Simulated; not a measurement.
# Hg: how the settings move a single-point run

Question: which choices in the input matter for Hg?

Computed with an electronic-structure code (reference: DFT, PBE, plane waves, PAW, unless a step's input says otherwise).

### Step 1. Starting point

Symmetry: P6_3/mmc, No. 194, hexagonal system. Conventional cell: a = 3.221 Å, b = 3.221 Å, c = 11.060 Å, α = 90.00°, β = 90.00°, γ = 120.00°. Around Hg (site symmetry -3m) lie 12 Hg at 3.22 to 3.33 Å. Hg (site symmetry -6m2) has 12 Hg at 3.22 to 3.33 Å in its first shell of neighbours.

Structure file:

```cif
data_structure
_symmetry_space_group_name_H-M 'P6_3/mmc'
_symmetry_Int_Tables_number 194
_cell_length_a 3.2208
_cell_length_b 3.2208
_cell_length_c 11.0601
_cell_angle_alpha 90.000
_cell_angle_beta 90.000
_cell_angle_gamma 120.000
_cell_volume 99.36
loop_
_atom_site_label
_atom_site_type_symbol
_atom_site_symmetry_multiplicity
_atom_site_Wyckoff_symbol
_atom_site_fract_x
_atom_site_fract_y
_atom_site_fract_z
_atom_site_occupancy
Hg1 Hg 2 a 0.00000 0.00000 0.00000 1
Hg2 Hg 2 c 0.33333 0.66667 0.25000 1
```

### Step 2. Reference

File input.yaml:

```yaml
crystal:
  lattice:
    - [3.2208396983, 0.0, 0.0]
    - [-1.6104198491, 2.7893290002, 0.0]
    - [0.0, 0.0, 11.0601146744]
  atoms:
    - { symbol: Hg, position: [0.0, 0.0, 0.0] }
    - { symbol: Hg, position: [0.3333333333, 0.6666666667, 0.25] }
    - { symbol: Hg, position: [0.0, 0.0, 0.5] }
    - { symbol: Hg, position: [0.6666666667, 0.3333333333, 0.75] }
kpoints:
  mp_grid: { grid: [6, 6, 2] }
hamiltonian:
  xc: pbe
scf:
  occupations: { method: fermi_dirac, width: 0.02 }
  n_extra_bands: 5
output:
  forces: true
  stress: true
  eigenvalues: true
  write_density: true
  write_potential: true
  elf: true
  volumetric_format: npy
```

Started as:

```sh
> dft run input.yaml --threads 4 --pin off --max-ram 4608MiB --backend cpu --events-out ev --progress --plain --runs-dir out
```

Log (excerpt; [...] marks lines left out):

```text
Warning: RAYON_NUM_THREADS=4 ignored (pool sized by the plan → 4); use --threads N
scf.n_extra_bands = 5 over 40 filled bands (N_el = 80.0): the run solves 45 bands
[...]
Pseudopotentials: kind: paw
Pseudopotential: Hg, paw, valence charge 20, recommended cutoff 420 eV (normal), Hg.paw
Functional definition: PBE
[...]
Crystal: 4 atoms, lattice volume = 99.364 Å³
Basis set: ecut = 420 eV, 1993 PW (Γ), exchange–correlation on 48×48×150 points (8 copies of the dense FFT grid, shifted against one another)
Bands: 45, of which v1, the nominal top of the filled ones, is band 40 counted from 1 (39 counted from 0)
Symmetry: 24 space group operations
Space group: P63/mmc (ITA 194), of the structure as read, at distance tolerance 4.6e-5 Å
k-points: 14 of 72
[...]
SCF iter   1: F=—  HF=-55253.665858 eV  |F-HF|=—  |Δ(HF+E_count)|=         —  Δρ=1.05e-3  dr2=1.31e-3  ethr=1.77e-3  ⟨swp⟩=6.7  Hψ=2133  notcnv=0
[...]
SCF iter   6: F=-55253.668084 eV  HF=-55253.668084 eV  |F-HF|=2.90e-9  |Δ(HF+E_count)|=   1.30e-7  Δρ=2.70e-6  dr2=7.18e-9  ethr=1.25e-10  ⟨swp⟩=10.9  Hψ=3888  notcnv=0
[...]
SCF converged after 6 iterations
Free energy (F): -55253.668084 eV
[...]
E sigma→0 (E₀):  -55253.667681 eV
Entropy (-TS):   -0.000806 eV (-0.202 meV/atom)
Fermi energy:    13.577006 eV
[...]
--- Forces (eV/Å), atoms counted from 1 ---
  atom   1  Hg     0.00000000    -0.00000000     0.00000000
  atom   2  Hg     0.00000000    -0.00000000     0.00000000
  atom   3  Hg    -0.00000000     0.00000000     0.00000000
  atom   4  Hg     0.00000000     0.00000000     0.00000000
[...]
--- Stress (GPa, compression-positive) ---
        1.353888      -0.000000       0.000000
       -0.000000       1.353888       0.000000
        0.000000       0.000000       3.498360
  P = ⅓ Tr σ = 2.0687 GPa (20.687 kbar)
--- Band table (eV; the first three rows and the last of 14) ---
[...]
```

Run time: 1.9 s. Hardware: 4 threads of Arm Neoverse N1, shared host; peak memory 0.4 GiB.

### Step 3. Changing settings: ecutrho_ratio 12

input.yaml: that of step 2 with these lines changed.

```diff
@@ -17,2 +17,3 @@
   n_extra_bands: 5
+  max_iter: 94
 output:
@@ -21,5 +22,3 @@
   eigenvalues: true
-  write_density: true
-  write_potential: true
-  elf: true
-  volumetric_format: npy
+basis:
+  ecutrho_ratio: 12
```

Started as:

```sh
> dft run input.yaml --threads 4 --pin off --max-ram 4608MiB --backend cpu --events-out ev --progress --plain --runs-dir out
```

Log (excerpt; [...] marks lines left out):

```text
Warning: RAYON_NUM_THREADS=4 ignored (pool sized by the plan → 4); use --threads N
scf.n_extra_bands = 5 over 40 filled bands (N_el = 80.0): the run solves 45 bands
[...]
[... 3 set-up lines as earlier in the session ...]
[...]
Crystal: 4 atoms, lattice volume = 99.364 Å³
Basis set: ecut = 420 eV, 1993 PW (Γ), exchange–correlation on 80×80×270 points (8 copies of the dense FFT grid, shifted against one another)
Bands: 45, of which v1, the nominal top of the filled ones, is band 40 counted from 1 (39 counted from 0)
[... 2 set-up lines as earlier in the session ...]
k-points: 14 of 72
[...]
SCF iter   1: F=—  HF=-55253.665780 eV  |F-HF|=—  |Δ(HF+E_count)|=         —  Δρ=1.06e-3  dr2=1.31e-3  ethr=1.77e-3  ⟨swp⟩=6.7  Hψ=2133  notcnv=0
[...]
SCF iter   6: F=-55253.667998 eV  HF=-55253.667998 eV  |F-HF|=2.82e-9  |Δ(HF+E_count)|=   1.28e-7  Δρ=2.66e-6  dr2=7.07e-9  ethr=1.25e-10  ⟨swp⟩=7.7  Hψ=2398  notcnv=0
[...]
SCF converged after 6 iterations
Free energy (F): -55253.667998 eV
[...]
E sigma→0 (E₀):  -55253.667595 eV
Entropy (-TS):   -0.000806 eV (-0.202 meV/atom)
Fermi energy:    13.577005 eV
[...]
--- Forces (eV/Å), atoms counted from 1 ---
  atom   1  Hg    -0.00000000     0.00000000     0.00000000
  atom   2  Hg    -0.00000000    -0.00000000     0.00000000
  atom   3  Hg    -0.00000000     0.00000000     0.00000000
  atom   4  Hg     0.00000000     0.00000000     0.00000000
[...]
--- Stress (GPa, compression-positive) ---
        1.353872      -0.000000       0.000000
       -0.000000       1.353872       0.000000
        0.000000       0.000000       3.498331
  P = ⅓ Tr σ = 2.0687 GPa (20.687 kbar)
--- Band table (eV; the first three rows and the last of 14) ---
[...]
```

It took 1.7 s on 4 threads of Arm Neoverse N1, shared host; peak memory 0.53 GiB.

Changing the numerical grids leaves the energy as it was (0.0 meV/atom).

### Step 4. Changing settings: mp_grid.grid [8, 8, 1]

input.yaml: that of step 2 with these lines changed.

```diff
@@ -11,3 +11,3 @@
 kpoints:
-  mp_grid: { grid: [6, 6, 2] }
+  mp_grid: { grid: [8, 8, 1] }
 hamiltonian:
@@ -21,5 +21 @@
   eigenvalues: true
-  write_density: true
-  write_potential: true
-  elf: true
-  volumetric_format: npy
```

Started as:

```sh
> dft run input.yaml --threads 4 --pin off --max-ram 4608MiB --backend cpu --events-out ev --progress --plain --runs-dir out
```

Log (excerpt; [...] marks lines left out):

```text
Warning: RAYON_NUM_THREADS=4 ignored (pool sized by the plan → 4); use --threads N
scf.n_extra_bands = 5 over 40 filled bands (N_el = 80.0): the run solves 45 bands
[...]
[... 3 set-up lines as earlier in the session ...]
[...]
Crystal: 4 atoms, lattice volume = 99.364 Å³
Basis set: ecut = 420 eV, 1993 PW (Γ), exchange–correlation on 48×48×150 points (8 copies of the dense FFT grid, shifted against one another)
Bands: 45, of which v1, the nominal top of the filled ones, is band 40 counted from 1 (39 counted from 0)
[... 2 set-up lines as earlier in the session ...]
k-points: 10 of 64
[...]
SCF iter   1: F=—  HF=-55253.411047 eV  |F-HF|=—  |Δ(HF+E_count)|=         —  Δρ=2.08e-3  dr2=7.39e-3  ethr=1.77e-3  ⟨swp⟩=6.5  Hψ=1512  notcnv=0
[...]
SCF iter   6: F=-55253.411789 eV  HF=-55253.411790 eV  |F-HF|=5.33e-8  |Δ(HF+E_count)|=   2.41e-7  Δρ=7.81e-6  dr2=9.23e-8  ethr=1.25e-10  ⟨swp⟩=7.6  Hψ=1788  notcnv=0
[...]
SCF converged after 6 iterations
Free energy (F): -55253.411789 eV
[...]
E sigma→0 (E₀):  -55253.409686 eV
Entropy (-TS):   -0.004207 eV (-1.052 meV/atom)
Fermi energy:    13.468833 eV
[...]
--- Forces (eV/Å), atoms counted from 1 ---
  atom   1  Hg     0.00000000     0.00000000    -0.00000000
  atom   2  Hg     0.00000000     0.00000000     0.00000000
  atom   3  Hg     0.00000000     0.00000000     0.00000000
  atom   4  Hg     0.00000000    -0.00000000     0.00000000
[...]
--- Stress (GPa, compression-positive) ---
        1.477900      -0.000000       0.000000
       -0.000000       1.477900       0.000000
        0.000000       0.000000       5.239326
  P = ⅓ Tr σ = 2.7317 GPa (27.317 kbar)
--- Band table (eV; the first three rows and the last of 10) ---
[...]
```

Run time: 1.1 s. Hardware: 4 threads of Arm Neoverse N1, shared host; peak memory 0.38 GiB.

Changing the k-point mesh moves the energy by +64.1 meV/atom, and the pressure goes from 2.1 to 2.7 GPa. The energy is not variational in the mesh, so the sign tells nothing.

### Step 5. Changing settings: ecutwfc 900

input.yaml: that of step 2 with these lines changed.

```diff
@@ -21,5 +21,3 @@
   eigenvalues: true
-  write_density: true
-  write_potential: true
-  elf: true
-  volumetric_format: npy
+basis:
+  ecutwfc: 900
```

Started as:

```sh
> dft run input.yaml --threads 4 --pin off --max-ram 4608MiB --backend cpu --events-out ev --progress --plain --runs-dir out
```

Log (excerpt; [...] marks lines left out):

```text
Warning: RAYON_NUM_THREADS=4 ignored (pool sized by the plan → 4); use --threads N
scf.n_extra_bands = 5 over 40 filled bands (N_el = 80.0): the run solves 45 bands
[...]
[... 3 set-up lines as earlier in the session ...]
[...]
Crystal: 4 atoms, lattice volume = 99.364 Å³
Basis set: ecut = 900 eV, 6049 PW (Γ), exchange–correlation on 64×64×240 points (8 copies of the dense FFT grid, shifted against one another)
Bands: 45, of which v1, the nominal top of the filled ones, is band 40 counted from 1 (39 counted from 0)
[... 2 set-up lines as earlier in the session ...]
k-points: 14 of 72
[...]
SCF iter   1: F=—  HF=-55253.674408 eV  |F-HF|=—  |Δ(HF+E_count)|=         —  Δρ=1.13e-3  dr2=1.34e-3  ethr=1.77e-3  ⟨swp⟩=6.9  Hψ=2181  notcnv=0
[...]
SCF iter   6: F=-55253.676788 eV  HF=-55253.676788 eV  |F-HF|=3.93e-9  |Δ(HF+E_count)|=   1.20e-7  Δρ=2.48e-6  dr2=6.88e-9  ethr=1.25e-10  ⟨swp⟩=7.3  Hψ=2438  notcnv=0
[...]
SCF converged after 6 iterations
Free energy (F): -55253.676788 eV
[...]
E sigma→0 (E₀):  -55253.676385 eV
Entropy (-TS):   -0.000806 eV (-0.202 meV/atom)
Fermi energy:    13.576829 eV
[...]
--- Forces (eV/Å), atoms counted from 1 ---
  atom   1  Hg    -0.00000000     0.00000000     0.00000000
  atom   2  Hg     0.00000000    -0.00000000     0.00000000
  atom   3  Hg    -0.00000000     0.00000000     0.00000000
  atom   4  Hg     0.00000000     0.00000000     0.00000000
[...]
--- Stress (GPa, compression-positive) ---
        1.359740      -0.000000       0.000000
       -0.000000       1.359740       0.000000
        0.000000       0.000000       3.502832
  P = ⅓ Tr σ = 2.0741 GPa (20.741 kbar)
--- Band table (eV; the first three rows and the last of 14) ---
[...]
```

It took 3.5 s on 4 threads of Arm Neoverse N1, shared host; peak memory 0.66 GiB.

Changing the cutoff moves the energy by -2.2 meV/atom. More plane waves (900 against 420 eV) lower the energy, so the reference carries at least that much basis error.

### Step 6. Changed: occupations.method methfessel_paxton, occupations.width 0.2

input.yaml: that of step 2 with these lines changed.

```diff
@@ -15,3 +15,3 @@
 scf:
-  occupations: { method: fermi_dirac, width: 0.02 }
+  occupations: { method: methfessel_paxton, width: 0.2 }
   n_extra_bands: 5
@@ -21,5 +21 @@
   eigenvalues: true
-  write_density: true
-  write_potential: true
-  elf: true
-  volumetric_format: npy
```

Started as:

```sh
> dft run input.yaml --threads 4 --pin off --max-ram 4608MiB --backend cpu --events-out ev --progress --plain --runs-dir out
```

Log (excerpt; [...] marks lines left out):

```text
Warning: RAYON_NUM_THREADS=4 ignored (pool sized by the plan → 4); use --threads N
scf.n_extra_bands = 5 over 40 filled bands (N_el = 80.0): the run solves 45 bands
[...]
[... 3 set-up lines as earlier in the session ...]
[...]
Crystal: 4 atoms, lattice volume = 99.364 Å³
Basis set: ecut = 420 eV, 1993 PW (Γ), exchange–correlation on 48×48×150 points (8 copies of the dense FFT grid, shifted against one another)
Bands: 45, of which v1, the nominal top of the filled ones, is band 40 counted from 1 (39 counted from 0)
[... 2 set-up lines as earlier in the session ...]
k-points: 14 of 72
[...]
SCF iter   1: F=—  HF=-55253.662995 eV  |F-HF|=—  |Δ(HF+E_count)|=         —  Δρ=1.19e-3  dr2=2.06e-3  ethr=1.77e-3  ⟨swp⟩=6.0  Hψ=2019  notcnv=0
[...]
SCF converged after 6 iterations
Stability not checked: this state was not tested for a lower state beside it, because cold or Methfessel-Paxton smearing, or corrected tetrahedra, fill the levels in a way that the test cannot read (fill_not_monotonic; see scf.lower_state_search)
Free energy (F): -55253.665023 eV
[...]
E sigma→0 (E₀):  -55253.668208 eV
Entropy (-TS):   0.012741 eV (3.185 meV/atom)
Fermi energy:    13.509714 eV
[...]
--- Forces (eV/Å), atoms counted from 1 ---
  atom   1  Hg     0.00000000    -0.00000000     0.00000000
  atom   2  Hg     0.00000000    -0.00000000     0.00000000
  atom   3  Hg     0.00000000     0.00000000     0.00000000
  atom   4  Hg    -0.00000000     0.00000000     0.00000000
[...]
--- Stress (GPa, compression-positive) ---
        1.208547      -0.000000       0.000000
       -0.000000       1.208547       0.000000
        0.000000       0.000000       3.533858
  P = ⅓ Tr σ = 1.9837 GPa (19.837 kbar)
--- Band table (eV; the first three rows and the last of 14) ---
[...]
```

It took 1.3 s on 4 threads of Arm Neoverse N1, shared host; peak memory 0.4 GiB.

Changing the smearing hardly moves the energy: -0.1 meV/atom.

### Step 7. Variant: occupations.method methfessel_paxton, occupations.width 0.05

input.yaml: that of step 2 with these lines changed.

```diff
@@ -15,3 +15,3 @@
 scf:
-  occupations: { method: fermi_dirac, width: 0.02 }
+  occupations: { method: methfessel_paxton, width: 0.05 }
   n_extra_bands: 5
@@ -21,5 +21 @@
   eigenvalues: true
-  write_density: true
-  write_potential: true
-  elf: true
-  volumetric_format: npy
```

Started as:

```sh
> dft run input.yaml --threads 4 --pin off --max-ram 4608MiB --backend cpu --events-out ev --progress --plain --runs-dir out
```

Log (excerpt; [...] marks lines left out):

```text
Warning: RAYON_NUM_THREADS=4 ignored (pool sized by the plan → 4); use --threads N
scf.n_extra_bands = 5 over 40 filled bands (N_el = 80.0): the run solves 45 bands
[...]
[... 3 set-up lines as earlier in the session ...]
[...]
Crystal: 4 atoms, lattice volume = 99.364 Å³
Basis set: ecut = 420 eV, 1993 PW (Γ), exchange–correlation on 48×48×150 points (8 copies of the dense FFT grid, shifted against one another)
Bands: 45, of which v1, the nominal top of the filled ones, is band 40 counted from 1 (39 counted from 0)
[... 2 set-up lines as earlier in the session ...]
k-points: 14 of 72
[...]
SCF iter   1: F=—  HF=-55253.665472 eV  |F-HF|=—  |Δ(HF+E_count)|=         —  Δρ=1.05e-3  dr2=1.29e-3  ethr=1.77e-3  ⟨swp⟩=6.9  Hψ=2114  notcnv=0
[...]
SCF converged after 6 iterations
Stability not checked: this state was not tested for a lower state beside it, because cold or Methfessel-Paxton smearing, or corrected tetrahedra, fill the levels in a way that the test cannot read (fill_not_monotonic; see scf.lower_state_search)
Free energy (F): -55253.667701 eV
[...]
E sigma→0 (E₀):  -55253.667605 eV
Entropy (-TS):   -0.000385 eV (-0.096 meV/atom)
Fermi energy:    13.577458 eV
[...]
--- Forces (eV/Å), atoms counted from 1 ---
  atom   1  Hg    -0.00000000    -0.00000000    -0.00000000
  atom   2  Hg     0.00000000    -0.00000000     0.00000000
  atom   3  Hg     0.00000000    -0.00000000     0.00000000
  atom   4  Hg    -0.00000000     0.00000000     0.00000000
[...]
--- Stress (GPa, compression-positive) ---
        1.354140      -0.000000       0.000000
       -0.000000       1.354140       0.000000
        0.000000       0.000000       3.498463
  P = ⅓ Tr σ = 2.0689 GPa (20.689 kbar)
--- Band table (eV; the first three rows and the last of 14) ---
[...]
```

It took 1.4 s on 4 threads of Arm Neoverse N1, shared host; peak memory 0.4 GiB.

Changing the smearing leaves the energy as it was (0.0 meV/atom).

### Step 8. Variant: ecutwfc 200

input.yaml: that of step 2 with these lines changed.

```diff
@@ -21,5 +21,3 @@
   eigenvalues: true
-  write_density: true
-  write_potential: true
-  elf: true
-  volumetric_format: npy
+basis:
+  ecutwfc: 200
```

Started as:

```sh
> dft run input.yaml --threads 4 --pin off --max-ram 4608MiB --backend cpu --events-out ev --progress --plain --runs-dir out
```

Log (excerpt; [...] marks lines left out):

```text
Warning: basis.ecutwfc = 200 eV is below the records' recommended 420 eV, and the density's cutoff is lower with it unless basis.ecutrho_ratio is high enough to keep the records' density cutoff: compare with a run at a higher cutoff
Warning: RAYON_NUM_THREADS=4 ignored (pool sized by the plan → 4); use --threads N
scf.n_extra_bands = 5 over 40 filled bands (N_el = 80.0): the run solves 45 bands
[...]
[... 3 set-up lines as earlier in the session ...]
[...]
Crystal: 4 atoms, lattice volume = 99.364 Å³
Basis set: ecut = 200 eV, 649 PW (Γ), exchange–correlation on 30×30×108 points (8 copies of the dense FFT grid, shifted against one another)
Bands: 45, of which v1, the nominal top of the filled ones, is band 40 counted from 1 (39 counted from 0)
[... 2 set-up lines as earlier in the session ...]
k-points: 14 of 72
[...]
SCF iter   1: F=—  HF=-55217.074730 eV  |F-HF|=—  |Δ(HF+E_count)|=         —  Δρ=1.25e-1  dr2=8.28e0  ethr=1.77e-3  ⟨swp⟩=5.5  Hψ=2012  notcnv=0
[...]
SCF iter   8: F=-55213.234231 eV  HF=-55213.234231 eV  |F-HF|=7.86e-9  |Δ(HF+E_count)|=   1.11e-7  Δρ=2.66e-6  dr2=9.46e-9  ethr=1.25e-10  ⟨swp⟩=3.1  Hψ=1773  notcnv=0
[...]
SCF converged after 8 iterations
Free energy (F): -55213.234231 eV
[...]
E sigma→0 (E₀):  -55213.233323 eV
Entropy (-TS):   -0.001816 eV (-0.454 meV/atom)
Fermi energy:    13.654732 eV
[...]
--- Forces (eV/Å), atoms counted from 1 ---
  atom   1  Hg     0.00000000     0.00000000     0.00000000
  atom   2  Hg    -0.00000000     0.00000000     0.00000000
  atom   3  Hg     0.00000000     0.00000000     0.00000000
  atom   4  Hg     0.00000000    -0.00000000     0.00000000
[...]
--- Stress (GPa, compression-positive) ---
        2.799135      -0.000000       0.000000
       -0.000000       2.799135       0.000000
        0.000000       0.000000       2.865607
  P = ⅓ Tr σ = 2.8213 GPa (28.213 kbar)
--- Band table (eV; the first three rows and the last of 14) ---
[...]
```

Wall time 0.82 s (4 threads of Arm Neoverse N1, shared host); peak memory 0.29 GiB.

Changing the cutoff moves the energy by +10.11 eV/atom, and the pressure goes from 2.1 to 2.8 GPa. The lower cutoff gives the higher energy: the smaller basis describes the state less well. The log warns that the cutoff is under what these potentials recommend, so the shift is basis error.

### Step 9. All runs together

```tsv
run	ending	energy change	pressure (GPa)	gap (eV)	force (eV/Å)	cycles	time
reference	converged	0	2.1	0.00	0.00	6	1.9 s
1: ecutrho_ratio 12	converged	0.0 meV/atom	2.1	0.00	0.00	6	1.7 s
2: mp_grid.grid [8, 8, 1]	converged	+64.1 meV/atom	2.7	0.00	0.00	6	1.1 s
3: ecutwfc 900	converged	-2.2 meV/atom	2.1	0.00	0.00	6	3.5 s
4: occupations.method methfessel_paxton, occupations.width 0.2	converged	-0.1 meV/atom (σ→0)	2.0	0.00	0.00	6	1.3 s
5: occupations.method methfessel_paxton, occupations.width 0.05	converged	0.0 meV/atom (σ→0)	2.1	0.00	0.00	6	1.4 s
6: ecutwfc 200	converged	+10.11 eV/atom	2.8	0.00	0.00	8	0.82 s
```

Times don't compare one to one where runs were asked for different outputs or read a saved state (see the inputs); cycles may leave out searches for a lower state.

Residual by cycle in the longest SCF loop of each run; runs are numbered as in the table. The quantity is the density residual dr2, in eV.

```tsv
cycle	reference	run 1	run 2	run 3	run 4	run 5	run 6
1	0.00131	0.00131	0.00739	0.00134	0.00206	0.00129	8.28
2	5.3e-4	5.3e-4	0.0029	5.3e-4	7.8e-4	5.2e-4	1.01
3	2.6e-5	2.6e-5	6.1e-5	3.9e-5	3.0e-5	2.6e-5	0.055
4	2.8e-6	2.8e-6	1.1e-5	3.9e-6	3.7e-6	2.8e-6	7.1e-4
5	1.7e-7	1.7e-7	9.1e-7	1.6e-7	2.6e-7	1.6e-7	6.3e-5
6	7.2e-9	7.1e-9	9.2e-8	6.9e-9	1.5e-8	7.2e-9	1.5e-6
7	-	-	-	-	-	-	1.1e-7
8	-	-	-	-	-	-	9.5e-9
```

Run 6 ran under the cutoff that the potentials recommend, as the log warns, so basis error is mixed into its values, and swamps them where the cutoff is far short. Of the variants the dearest is «ecutwfc 900» (3.5 s), the cheapest «ecutwfc 200» (0.82 s), on a shared host.
